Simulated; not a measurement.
VOs:

```
CELL_PARAMETERS angstrom
2.76341 0.00000 0.00000
-1.38171 2.39318 0.00000
0.00000 0.00000 4.25802
ATOMIC_POSITIONS crystal
Os 0.00000 0.00000 0.50000
V 0.66667 0.33333 0.00000
```

The cell comes from a database or a generator and needn't be the stable form of this composition.

Alike in all runs: program unnamed; functional PBEsol; potentials or basis built-in PAW; cutoff 420 eV (not typed: the program's choice for these potentials); k mesh 8 × 8 × 5; occupations fermi-dirac, width 0.05 eV.

Starts and where they ended:

```csv
start,free energy over the lowest (meV/atom),net moment (μB),site or absolute moments (μB),gap
"non-collinear spin, random start of up to 2.31 μB",0.0,0.59,absolute 0.64,none (metal or under the smearing width)
"collinear spin, antiferromagnetic start of up to 2 μB",0.0,-0.59,Os +0.01; V -0.50,none (metal or under the smearing width)
"collinear spin, ferrimagnetic start of up to 1 μB",0.0,-0.59,Os +0.01; V -0.50,none (metal or under the smearing width)
no spin polarisation,4.8,-,-,none (metal or under the smearing width)
"non-collinear spin, antiferromagnetic start of up to 2 μB",0.0,0.59,absolute 0.64,none (metal or under the smearing width)
"collinear spin, random start of up to 2.31 μB",0.0,0.59,Os -0.01; V +0.50,none (metal or under the smearing width)
"collinear spin, ferromagnetic start of up to 2 μB",0.0,0.59,Os -0.01; V +0.50,none (metal or under the smearing width)
```

Allowing spin polarisation gains 5 meV/atom. A still lower state may exist.

Caveats: the starting moments weren't kept (some runs).

Run times: 7 timed runs behind this (PBEsol single point; inputs of 2 atoms) needed 1 to 11 s of wall time each (median 2.8 s), on 2 threads of Arm Neoverse V1. Launch command: `dft run input.yaml --threads 2 --pin off --max-ram 5632MiB --backend cpu --events-out ev --progress --plain --runs-dir out`. The hosts were shared with other jobs. The program was a development build.
